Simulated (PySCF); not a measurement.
**BHSClF (SMILES FB(S)Cl): TPSSh/6-31G(d) (spherical functions)**

What is the vertical ionisation energy of BHSClF at TPSSh/6-31G* (spherical functions)? The job is set up through a Python script.

The results are computed with PySCF 2.14.0.

**1. The structure to begin with**

BHSClF has 5 atoms, charge 0, and is taken as a singlet. As SMILES, `FB(S)Cl`. The shape is that of a PBE0-D4/def2-TZVP optimisation. This is one conformer, not always the lowest.

Bond lengths: F1–B2 1.319 Å, B2–S3 1.794 Å, B2–Cl4 1.749 Å, S3–H5 1.344 Å. Angles: F1–B2–S3 121.9°, F1–B2–Cl4 118.8°, S3–B2–Cl4 119.3°, B2–S3–H5 95.1°.

**2. A single-point energy at TPSSh/6-31G(d) (spherical functions)**

geometry.xyz

```xyz
5

F     -0.530000    -1.166500     0.714900
B     -0.425100    -0.151000    -0.119600
S      1.059600     0.851000    -0.211000
Cl    -1.776300     0.224400    -1.165000
H      1.721700     0.168500     0.739200
```

run.py

```python
# FB(S)Cl
from pyscf import gto, dft

system = gto.Mole()
system.atom = 'geometry.xyz'
system.basis = '6-31g*'
system.verbose = 3
system.max_memory = 1860
system.build()

mf = dft.RKS(system, xc='tpssh')
mf.conv_tol = 1e-10
mf.grids.level = 3
mf.kernel()
if not mf.converged:
    mf = mf.newton().run(mf.mo_coeff, mf.mo_occ)

etot = mf.e_tot
print('Final energy', etot)
```

The run is started by

```
OMP_NUM_THREADS=1 python run.py
```

What it wrote:

```text
converged SCF energy = -983.799255366454
Final energy -983.7992553664544
```

It took 6.3 s on 1 thread of Intel Xeon Platinum 8488C (Sapphire Rapids), shared host; peak memory 0.34 GiB.

**3. The doublet cation, same level**

calc.py

```python
from pyscf import gto, dft

mol = gto.Mole()
mol.atom = [
    ('F', (-0.530000, -1.166500, 0.714900)),
    ('B', (-0.425100, -0.151000, -0.119600)),
    ('S', (1.059600, 0.851000, -0.211000)),
    ('Cl', (-1.776300, 0.224400, -1.165000)),
    ('H', (1.721700, 0.168500, 0.739200)),
]
mol.charge = 1
mol.max_memory = 1860
mol.basis = '6-31g*'
mol.verbose = 4
mol.spin = 1
mol.build()

mf = dft.UKS(mol, xc='tpssh')
mf.conv_tol = 1e-10
mf.grids.level = 3
mf.kernel()
if not mf.converged:
    mf = mf.newton().run(mf.mo_coeff, mf.mo_occ)

energy = mf.e_tot
print(f'total energy: {energy:.8f} hartree')
```

The run is started by

```
OMP_NUM_THREADS=1 python calc.py
```

What it wrote:

```text
PySCF version 2.14.0

[INPUT] num. atoms = 5
[INPUT] num. electrons = 47
[INPUT] charge = 1
[INPUT] spin (= nelec alpha-beta = 2S) = 1
[INPUT] symmetry False subgroup None
[INPUT] Mole.unit = angstrom
[INPUT] Symbol           X                Y                Z      unit          X                Y                Z       unit  Magmom
[INPUT]  1 F     -0.530000000000  -1.166500000000   0.714900000000 AA   -1.001554846019  -2.204365524305   1.350965206452 Bohr   0.0
[INPUT]  2 B     -0.425100000000  -0.151000000000  -0.119600000000 AA   -0.803322575553  -0.285348644809  -0.226011244498 Bohr   0.0
[INPUT]  3 S      1.059600000000   0.851000000000  -0.211000000000 AA    2.002353801589   1.608156932005  -0.398732212283 Bohr   0.0
[INPUT]  4 Cl    -1.776300000000   0.224400000000  -1.165000000000 AA   -3.356720515065   0.424054542352  -2.201530935118 Bohr   0.0
[INPUT]  5 H      1.721700000000   0.168500000000   0.739200000000 AA    3.253541468664   0.318418851989   1.396885551278 Bohr   0.0

nuclear repulsion = 184.437112438798
number of shells = 30
number of NR pGTOs = 160
number of NR cGTOs = 66
basis = 6-31g*
ecp = {}

******** <class 'pyscf.dft.uks.UKS'> ********
method = UKS
initial guess = minao
damping factor = 0
level_shift factor = 0
DIIS = <class 'pyscf.scf.diis.CDIIS'>
diis_start_cycle = 1
diis_space = 8
diis_damp = 0
SCF conv_tol = 1e-10
SCF conv_tol_grad = None
SCF max_cycles = 50
direct_scf = True
direct_scf_tol = 1e-13
number electrons alpha = 24  beta = 23
XC library pyscf.dft.libxc version 7.0.0
    S. Lehtola, C. Steigemann, M. J.T. Oliveira, and M. A.L. Marques.,  SoftwareX 7, 1–5 (2018)
XC functionals = tpssh
radial grids:
    Treutler-Ahlrichs [JCP 102, 346 (1995); DOI:10.1063/1.469408] (M4) radial grids

becke partition: Becke, JCP 88, 2547 (1988); DOI:10.1063/1.454033
pruning grids: <function nwchem_prune>
grids dens level: 3
symmetrized grids: False
atomic radii adjust function: <function treutler_atomic_radii_adjust>
small_rho_cutoff = 0
Set gradient conv threshold to 1e-05
tot grids = 75880
init E= -984.175073788805
[... the frontier-level lines of each cycle are left out ...]

cycle= 1 E= -983.324542498143  delta_E= 0.851  |g|= 0.406  |ddm|= 1.73
cycle= 2 E= -982.802140279801  delta_E= 0.522  |g|= 1.08  |ddm|= 1.58
cycle= 3 E= -983.398539712208  delta_E= -0.596  |g|= 0.111  |ddm|= 1.41
cycle= 4 E= -983.402564725316  delta_E= -0.00403  |g|= 0.0977  |ddm|= 0.356
cycle= 5 E= -983.407788780461  delta_E= -0.00522  |g|= 0.0488  |ddm|= 0.227
cycle= 6 E= -983.409610847923  delta_E= -0.00182  |g|= 0.00759  |ddm|= 0.0853
cycle= 7 E= -983.409646641904  delta_E= -3.58e-05  |g|= 0.00407  |ddm|= 0.0161
cycle= 8 E= -983.409659185231  delta_E= -1.25e-05  |g|= 0.0015  |ddm|= 0.00557
cycle= 9 E= -983.409660890469  delta_E= -1.71e-06  |g|= 0.00046  |ddm|= 0.002
cycle= 10 E= -983.409661057409  delta_E= -1.67e-07  |g|= 0.000122  |ddm|= 0.000732
cycle= 11 E= -983.409661068974  delta_E= -1.16e-08  |g|= 3.32e-05  |ddm|= 0.000192
cycle= 12 E= -983.409661069855  delta_E= -8.81e-10  |g|= 5.38e-06  |ddm|= 5.08e-05
cycle= 13 E= -983.409661069881  delta_E= -2.59e-11  |g|= 1.8e-06  |ddm|= 1.06e-05
Extra cycle  E= -983.409661069877  delta_E= 3.87e-12  |g|= 3.09e-06  |ddm|= 4.44e-06
converged SCF energy = -983.409661069877  <S^2> = 0.75717409  2S+1 = 2.0071613
total energy: -983.40966107 hartree
```

It took 12 s on 1 thread of Intel Xeon Platinum 8488C (Sapphire Rapids), shared host; peak memory 0.35 GiB.

**4. Summary of results**

At TPSSh/6-31G* (spherical functions):

| quantity | value |
| --- | --- |
| singlet BHSClF: total energy | -983.79926 Eh |
| singlet BHSClF: dipole moment | 1.45 D |
| singlet BHSClF: HOMO energy | -7.66 eV |
| singlet BHSClF: LUMO energy | -0.87 eV |
| singlet BHSClF: HOMO–LUMO gap | 6.79 eV |
| doublet cation: total energy | -983.40966 Eh |
| doublet cation: HOMO energy (highest over α and β) | -14.70 eV |
| doublet cation: LUMO energy (lowest over α and β) | -13.46 eV |
| doublet cation: ⟨S²⟩ | 0.757 |
| vertical ionisation energy (to the doublet cation) | 10.601 eV |

What this shows: Removing an electron at fixed nuclei costs 10.60 eV (244 kcal/mol). The negative HOMO energy of the first species, 7.66 eV, lies 2.94 eV below that difference. Mulliken charges (singlet BHSClF) run from -0.21 on F1 to +0.33 on B2; they depend strongly on the basis.
